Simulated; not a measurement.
# LaCo5 (P6/mmm): which magnetic order lies lowest, part 3 of 4

Aim: at the geometry relaxed with parallel moments, start LaCo5 (P6/mmm) in several magnetic orders and compare their energies.

DFT r²SCAN, scalar-relativistic, plane waves, PAW. The steps go on from the part before.

## 5. Antiferromagnetic, propagation vector (0, 0, 1/2)

input.yaml reads:

```yaml
crystal:
  lattice:
    - [5.1447758247, 0.0, 0.0]
    - [-2.5723879124, 4.4555065609, 0.0]
    - [0.0, 0.0, 7.6806003932]
  atoms:
    - { symbol: La, position: [0.0, 0.0, 0.0] }
    - { symbol: Co, position: [0.3333333333, 0.6666666667, 0.0], spin: 1.5 }
    - { symbol: Co, position: [0.6666666667, 0.3333333333, 0.0], spin: -1.5 }
    - { symbol: Co, position: [0.5, 0.0, 0.25], spin: 1.5 }
    - { symbol: Co, position: [0.5, 0.5, 0.25], spin: 1.5 }
    - { symbol: Co, position: [0.0, 0.5, 0.25], spin: 1.5 }
    - { symbol: La, position: [0.0, 0.0, 0.5] }
    - { symbol: Co, position: [0.3333333333, 0.6666666667, 0.5], spin: -1.5 }
    - { symbol: Co, position: [0.6666666667, 0.3333333333, 0.5], spin: 1.5 }
    - { symbol: Co, position: [0.5, 0.0, 0.75], spin: -1.5 }
    - { symbol: Co, position: [0.5, 0.5, 0.75], spin: -1.5 }
    - { symbol: Co, position: [0.0, 0.5, 0.75], spin: -1.5 }
basis:
  ecutwfc: 500
  ecutrho_ratio: 4
kpoints:
  mp_grid: { grid: [8, 8, 4] }
hamiltonian:
  xc: r2scan
scf:
  occupations: { method: gaussian, width: 0.05 }
  lower_state_search: "off"
output:
  forces: true
  stress: true
  eigenvalues: true
  populations: true
magnetization:
  spin_polarized: true
```

Started as:

```
> dft run input.yaml --threads 4 --pin off --max-ram 10240MiB --backend cpu --events-out ev --progress --plain --runs-dir out
```

The log of the run:

```text
Warning: RAYON_NUM_THREADS=4 ignored (pool sized by the plan → 4); use --threads N
La: projections on atomic orbitals take those of the free atom [Kr 4d10] 4f0 5s2 5p6 5d1 6s2, of charge +0.00 (hamiltonian.pseudopotentials.projection_atoms); the dataset's partial waves leave at most 1.9e-5 of an orbital's norm unspanned inside its sphere
Engine: dft, x86_64-unknown-linux-gnu
Pseudopotentials: kind: paw
Pseudopotential: La, paw, valence charge 11, recommended cutoff 500 eV (meta_gga), La.paw
Pseudopotential: Co, paw, valence charge 17, recommended cutoff 500 eV (meta_gga), Co.paw
Functional definition: r2SCAN
  parameter k0 = 0.174
  parameter k1 = 0.065
  parameter a1 = 4.9479
  exchange = r2scan_x(k0 = k0, k1 = k1, a1 = a1)
  correlation = r2scan_c
Crystal: 12 atoms, lattice volume = 176.059 Å³
Basis set: ecut = 500 eV, 4493 PW (Γ), exchange–correlation on 160×160×240 points (64 copies of the dense FFT grid, shifted against one another)
Bands: 125, of which v1, the nominal top of the filled ones, is band 96 counted from 1 (95 counted from 0)
Symmetry: 12 space group operations
Space group: P-3m1 (ITA 164), of the structure as read, at distance tolerance 5.6e-5 Å
Magnetic group: BNS 164.90 (UNI 1320), of the structure as read, at distance tolerance 5.6e-5 Å
k-points: 35 of 256
Non-local potential: La, projectors of the file, l = 0: 3, l = 1: 2, l = 2: 2, l = 3: 3
Non-local potential: Co, projectors of the file, l = 0: 3, l = 1: 2, l = 2: 3, l = 3: 1
PAW form: soft (Blöchl's): semilocal exchange-correlation on the pseudo side does not see the compensation charge
PAW frozen core: La, regenerated for the run's functional (the file was generated under x = pbe(κ = 0.804, μ = 0.2195149727645171), c = pbe(β = 0.06672455060314922))
PAW frozen core: Co, regenerated for the run's functional (the file was generated under x = pbe(κ = 0.804, μ = 0.2195149727645171), c = pbe(β = 0.06672455060314922))
PAW one-centre angular grid: La, 974 points (default); XC on 160 Gauss nodes
PAW one-centre angular grid: Co, 590 points (default); XC on 160 Gauss nodes
Initial density: superposition of atomic densities (chi_scale 0.1, normalization cell, long waves kept (reshape's long-wave potential 0.00 eV rms))
Starting moments: Σ|m| = 15 μB on 10 of 12 sites
Starting magnetic order: antiferromagnet; a translation exchanges its spin sublattices: spin-degenerate at every k-point
Initial wavefunctions: pseudopotential atomic-orbital guess
Functional: x = r2scan, c = r2scan; τ floored in thin density (d = 2e-4 eV/Å³)
SCF iter   1: F=-63830.112165 eV  HF=-63841.247439 eV  |F-HF|=1.11e1  |Δ(HF+E_count)|=         —  Δρ=6.62e-2 (↑6.62e-2 ↓6.62e-2)  dr2=1.50e1  dr2_τ=2.72e-1  dr2_m=1.96e0  M=0.000 μB ∫|m|=15.375 μB  β_m=0.30  ethr=3.10e-3  ⟨swp⟩=4.3  Hψ=13311  notcnv=0  defer=5
preconditioner: auto → Kerker (q_TF=auto, 2.768 Å⁻¹)  [metal: Δε(μ)=0.006 eV  Ē_g=6.271 eV  σ=0.050 eV  W_gap=0.07  n_scr=54 (ndim 8)  ℏωp=29.1 eV  f_vac=0.000  D(μ)=28.01/eV (n_scr^D=474)]
spin=Collinear: Kerker preconditioning applied to the charge; magnetization (m = ρ↑ − ρ↓) channel mixes plain (no charge-response kernel on spin).
SCF iter   2: F=-63815.247625 eV  HF=-63842.023942 eV  |F-HF|=2.68e1  |Δ(HF+E_count)|=   7.77e-1  Δρ=8.61e-2 (↑8.61e-2 ↓8.61e-2)  dr2=3.05e1  dr2_τ=2.03e-1  dr2_m=3.40e0  M=0.000 μB ∫|m|=15.131 μB  β_m=0.30  ethr=3.10e-3  ⟨swp⟩=2.9  Hψ=7198  notcnv=0  defer=687  κ⁻¹=1.0e0(r=1)
SCF iter   3: F=-63839.583885 eV  HF=-63841.335768 eV  |F-HF|=1.75e0  |Δ(HF+E_count)|=   6.88e-1  Δρ=3.36e-2 (↑3.36e-2 ↓3.36e-2)  dr2=2.77e0  dr2_τ=1.87e-1  dr2_m=1.09e0  M=0.000 μB ∫|m|=15.637 μB  β_m=0.30  ethr=3.10e-3  ⟨swp⟩=2.9  Hψ=6643  notcnv=0  defer=692  κ⁻¹=3.4e-2(r=2)
SCF iter   4: F=-63841.757965 eV  HF=-63841.558340 eV  |F-HF|=2.00e-1  |Δ(HF+E_count)|=   2.23e-1  Δρ=2.11e-2 (↑2.11e-2 ↓2.11e-2)  dr2=4.13e-1  dr2_τ=4.19e-2  dr2_m=5.92e-1  M=0.000 μB ∫|m|=16.145 μB  β_m=1.00  ethr=1.44e-3  ⟨swp⟩=2.0  Hψ=4330  notcnv=0  defer=695  κ⁻¹=1.4e-4(r=3)
SCF iter   5: F=-63841.841552 eV  HF=-63841.909621 eV  |F-HF|=6.81e-2  |Δ(HF+E_count)|=   3.51e-1  Δρ=1.21e-2 (↑1.21e-2 ↓1.21e-2)  dr2=5.06e-1  dr2_τ=3.23e-3  dr2_m=8.88e-2  M=0.000 μB ∫|m|=16.835 μB  β_m=1.00  ethr=2.15e-4  ⟨swp⟩=3.0  Hψ=7860  notcnv=0  defer=703  κ⁻¹=2.5e-5(r=4)
SCF iter   6: F=-63842.088271 eV  HF=-63842.011384 eV  |F-HF|=7.69e-2  |Δ(HF+E_count)|=   1.02e-1  Δρ=8.17e-3 (↑8.17e-3 ↓8.17e-3)  dr2=2.14e-1  dr2_τ=4.48e-3  dr2_m=4.67e-2  M=0.000 μB ∫|m|=17.320 μB  β_m=1.00  ethr=2.15e-4  ⟨swp⟩=2.1  Hψ=5348  notcnv=0  defer=698  κ⁻¹=1.8e-5(r=5)
SCF iter   7: F=-63842.205065 eV  HF=-63842.076953 eV  |F-HF|=1.28e-1  |Δ(HF+E_count)|=   6.56e-2  Δρ=8.17e-3 (↑8.17e-3 ↓8.17e-3)  dr2=1.06e-1  dr2_τ=1.09e-3  dr2_m=7.49e-2  M=0.000 μB ∫|m|=17.722 μB  β_m=0.30  ethr=1.11e-4  ⟨swp⟩=2.3  Hψ=5742  notcnv=0  defer=698  κ⁻¹=3.9e-6(r=6)
SCF iter   8: F=-63842.302589 eV  HF=-63842.187773 eV  |F-HF|=1.15e-1  |Δ(HF+E_count)|=   1.11e-1  Δρ=7.16e-3 (↑7.16e-3 ↓7.16e-3)  dr2=3.58e-2  dr2_τ=3.33e-3  dr2_m=6.97e-2  M=0.000 μB ∫|m|=17.956 μB  β_m=1.00  ethr=5.55e-5  ⟨swp⟩=2.1  Hψ=4788  notcnv=0  defer=695  κ⁻¹=2.1e-6(r=7)
SCF iter   9: F=-63842.341399 eV  HF=-63842.238153 eV  |F-HF|=1.03e-1  |Δ(HF+E_count)|=   5.04e-2  Δρ=3.74e-3 (↑3.74e-3 ↓3.74e-3)  dr2=2.43e-2  dr2_τ=4.05e-4  dr2_m=1.53e-2  M=0.000 μB ∫|m|=18.226 μB  β_m=1.00  ethr=1.87e-5  ⟨swp⟩=2.1  Hψ=5995  notcnv=0  defer=695  κ⁻¹=4.0e-7(r=8)
SCF iter  10: F=-63842.365718 eV  HF=-63842.285340 eV  |F-HF|=8.04e-2  |Δ(HF+E_count)|=   4.72e-2  Δρ=2.39e-3 (↑2.39e-3 ↓2.39e-3)  dr2=9.35e-3  dr2_τ=1.56e-4  dr2_m=6.16e-3  M=0.000 μB ∫|m|=18.390 μB  β_m=0.30  ethr=1.27e-5  ⟨swp⟩=2.0  Hψ=5426  notcnv=0  defer=690
[... 1 line left out ...]
spin-set hold released at iteration 10 (site moments contracting): the magnetisation degrees of freedom join the quasi-Newton model from the next iteration; the mixer history was flushed
[... 36 lines left out ...]
SCF iter  47: F=-63842.424674 eV  HF=-63842.424659 eV  |F-HF|=1.48e-5  |Δ(HF+E_count)|=   6.24e-6  Δρ=6.50e-5 (↑6.50e-5 ↓6.50e-5)  dr2=2.64e-6  dr2_τ=1.25e-7  dr2_m=3.51e-6  M=0.000 μB ∫|m|=19.183 μB  ethr=1.37e-9  ⟨swp⟩=7.9  Hψ=15588  notcnv=0
Mixer restart at iter 47: flushing history
iteration 47: the SCF's residuals had fallen too slowly under its mixing. It goes on by minimising its free energy, and can end on another state than longer mixing would; under `scf.algorithm: density_mixing` no SCF does so, but by `scf.convergence.dm_fallback`
SCF iter  48: F=-63842.425032 eV  HF=-63842.425043 eV  |F-HF|=1.10e-5  |Δ(HF+E_count)|=   3.84e-4  Δρ=1.20e-4 (↑1.20e-4 ↓1.20e-4)  dr2=3.63e-5  dr2_τ=4.84e-7  dr2_m=6.98e-6  M=0.000 μB ∫|m|=19.203 μB  ethr=1.37e-9  ⟨swp⟩=5.2  Hψ=24683  notcnv=0
SCF iter  49: F=-63842.429784 eV  HF=-63842.430343 eV  |F-HF|=5.60e-4  |Δ(HF+E_count)|=   5.30e-3  Δρ=3.91e-4 (↑3.91e-4 ↓3.91e-4)  dr2=5.14e-4  dr2_τ=9.50e-6  dr2_m=1.23e-5  M=0.000 μB ∫|m|=19.380 μB  ethr=1.37e-9  ⟨swp⟩=5.4  Hψ=24221  notcnv=0
SCF iter  50: F=-63842.430319 eV  HF=-63842.430314 eV  |F-HF|=4.78e-6  |Δ(HF+E_count)|=   2.92e-5  Δρ=6.28e-5 (↑6.28e-5 ↓6.28e-5)  dr2=2.49e-6  dr2_τ=1.06e-7  dr2_m=5.23e-6  M=0.000 μB ∫|m|=19.374 μB  ethr=1.37e-9  ⟨swp⟩=4.1  Hψ=18798  notcnv=0
SCF iter  51: F=-63842.430353 eV  HF=-63842.430352 eV  |F-HF|=5.05e-7  |Δ(HF+E_count)|=   3.83e-5  Δρ=1.29e-5 (↑1.29e-5 ↓1.29e-5)  dr2=1.79e-7  dr2_τ=1.80e-8  dr2_m=1.59e-7  M=0.000 μB ∫|m|=19.370 μB  ethr=1.30e-9  ⟨swp⟩=4.0  Hψ=17401  notcnv=0
SCF iter  52: F=-63842.430361 eV  HF=-63842.430361 eV  |F-HF|=5.54e-8  |Δ(HF+E_count)|=   8.41e-6  Δρ=7.90e-6 (↑7.90e-6 ↓7.90e-6)  dr2=6.54e-8  dr2_τ=1.69e-9  dr2_m=7.50e-8  M=0.000 μB ∫|m|=19.368 μB  ethr=5.21e-11  ⟨swp⟩=5.1  Hψ=21257  notcnv=0
SCF iter  53: F=-63842.430361 eV  HF=-63842.430361 eV  |F-HF|=5.57e-8  |Δ(HF+E_count)|=   6.34e-7  Δρ=3.61e-6 (↑3.61e-6 ↓3.61e-6)  dr2=6.25e-8  dr2_τ=2.49e-10  dr2_m=2.49e-9  M=0.000 μB ∫|m|=19.367 μB  ethr=3.41e-11  ⟨swp⟩=4.0  Hψ=17940  notcnv=0
SCF iter  54: F=-63842.430361 eV  HF=-63842.430361 eV  |F-HF|=9.98e-9  |Δ(HF+E_count)|=  7.28e-11  Δρ=1.86e-6 (↑1.86e-6 ↓1.86e-6)  dr2=1.18e-8  dr2_τ=7.31e-11  dr2_m=2.16e-9  M=0.000 μB ∫|m|=19.367 μB  ethr=3.26e-11  ⟨swp⟩=2.6  Hψ=13334  notcnv=0
SCF iter  55: F=-63842.430361 eV  HF=-63842.430361 eV  |F-HF|=1.00e-8  |Δ(HF+E_count)|=  7.28e-12  Δρ=1.86e-6 (↑1.86e-6 ↓1.86e-6)  dr2=1.18e-8  dr2_τ=7.30e-11  dr2_m=2.16e-9  M=0.000 μB ∫|m|=19.367 μB  ethr=6.12e-12  ⟨swp⟩=3.0  Hψ=12601  notcnv=0
SCF 1 converged in 55 iterations: F = -63842.430361 eV  dr2 = 1.18e-8
SCF converged after 55 iterations
Stability not told: the lowest value that the SCF's own minimisation read on its close, 1.1e-1 (residual 1.7e-4), is positive but too near zero to vouch for directions that it does not look along: no lower mode is shown, and none is ruled out
Magnetization: 0.0000 μB (96.0000 up, 96.0000 down)
Absolute magnetization: 19.3880 μB (∫|ρ↑−ρ↓|, with the PAW one-centre terms)
Spin contamination: 8.6328 ħ² per cell (⟨S²⟩ above its minimum at these occupations)
Per-site moments (μB) at R_I (Å): [(7.15490079908889e-17, 1.2252643042566072), (1.7519488711611186, 1.0013392191880393), (-1.751948871161118, 1.0013392191880393), (1.7733458784784413, 1.0013392191880393), (1.7733458784784426, 1.0013392191880395), (1.7733458784784426, 1.0013392191880393), (-8.770026863256506e-17, 1.2252643042566072), (-1.7519488711611186, 1.0013392191880393), (1.7519488711611182, 1.0013392191880393), (-1.7733458784784413, 1.0013392191880393), (-1.7733458784784426, 1.0013392191880395), (-1.7733458784784426, 1.0013392191880393)]
Free energy (F): -63842.430361 eV
Harris-Foulkes:  -63842.430361 eV  (|F-HF|=1.00e-8)
Internal energy: -63842.412723 eV  (E = F + TS)
E sigma→0 (E₀):  -63842.421542 eV
Entropy (-TS):   -0.017638 eV (-1.470 meV/atom)
Fermi energy:    16.139679 eV
--- Per-component energies (eV) ---
  E_band       = -3102.108529
  E_kinetic    = 4931.564012
  E_local      = -36171.668786  (includes V_loc(G=0)·N_el)
  E_nonlocal   = 4758.880831
  E_hartree    = 15524.986485
  E_xc         = -1838.410776
  E_vxc        = -2616.622736  (∫ρ·V_xc dr)
  E_paw        = -26122.891572  (= ΣΔE_a)
  E_vpaw       = -5217.693459  (= ΣTr[D̂ρ^β])
  E_aug_tail   = 0.000348  (compensation charges beyond the density's cutoff)
  E_vtau       = 163.467391  (kinetic-family band-sum trace: ∫τ·v_τ [+ j·A + Jᵃ·Aᵃ] dr)
  E_ewald      = -24922.058229
  E_core_change = -2.815037  (= ΣΔE_core)
  E_smearing   = -0.017638  (= −TS)
  E_closure    = 0.000000  (closes the sum)
  Σ components = -63842.430361   (vs F -63842.430361, Δ=0.00e0)
--- Forces (eV/Å), atoms counted from 1 ---
  atom   1  La     0.00000000    -0.00000000    -0.00000000
  atom   2  Co     0.00000000     0.00000000     1.79910939
  atom   3  Co     0.00000000    -0.00000000    -1.79910939
  atom   4  Co     0.00000000     0.00000000     0.00000000
  atom   5  Co     0.00000000    -0.00000000     0.00000000
  atom   6  Co     0.00000000     0.00000000     0.00000000
  atom   7  La    -0.00000000     0.00000000     0.00000000
  atom   8  Co    -0.00000000     0.00000000     1.79910939
  atom   9  Co     0.00000000    -0.00000000    -1.79910939
  atom  10  Co    -0.00000000     0.00000000     0.00000000
  atom  11  Co    -0.00000000     0.00000000     0.00000000
  atom  12  Co    -0.00000000     0.00000000     0.00000000
  max |Σ_I F_I| component: 2.22e-16 eV/Å
--- Stress (GPa, compression-positive) ---
       -0.501562       0.000000       0.000000
        0.000000      -0.501562      -0.000000
        0.000000      -0.000000       1.250719
  P = ⅓ Tr σ = 0.0825 GPa (0.825 kbar)
--- Band table (eV; the first three rows and the last of 70) ---
[... 4 lines left out ...]
--- Löwdin populations: 12 sites ---
  site symbol       q [e]    m [muB]
     0     La     11.5597     0.0000
     1     Co     16.6614     1.7020
     2     Co     16.6614    -1.7020
     3     Co     16.6925     1.7777
     4     Co     16.6925     1.7777
     5     Co     16.6925     1.7777
     6     La     11.5597     0.0000
     7     Co     16.6614    -1.7020
     8     Co     16.6614     1.7020
     9     Co     16.6925    -1.7777
    10     Co     16.6925    -1.7777
    11     Co     16.6925    -1.7777
  spilling = 0.010832 (of n_electrons = 192.000000)
```

It took 7.3 min on 4 threads of Intel Xeon Platinum 8175M at 2.50GHz (Skylake/Cascade Lake), shared host; peak memory 3.7 GiB.

In short: volume 14.672 Å³/atom, pressure 0.08 GPa, no gap, moments in the atoms' spheres Co 1.75, -1.75, 1.77, -1.77 μB.

In this order, neighbours among magnetic atoms: 4.8 of 7.2 parallel, 0 of 1.2 parallel (shell by shell, nearest first).

(Part 3 of 4 ends here.)
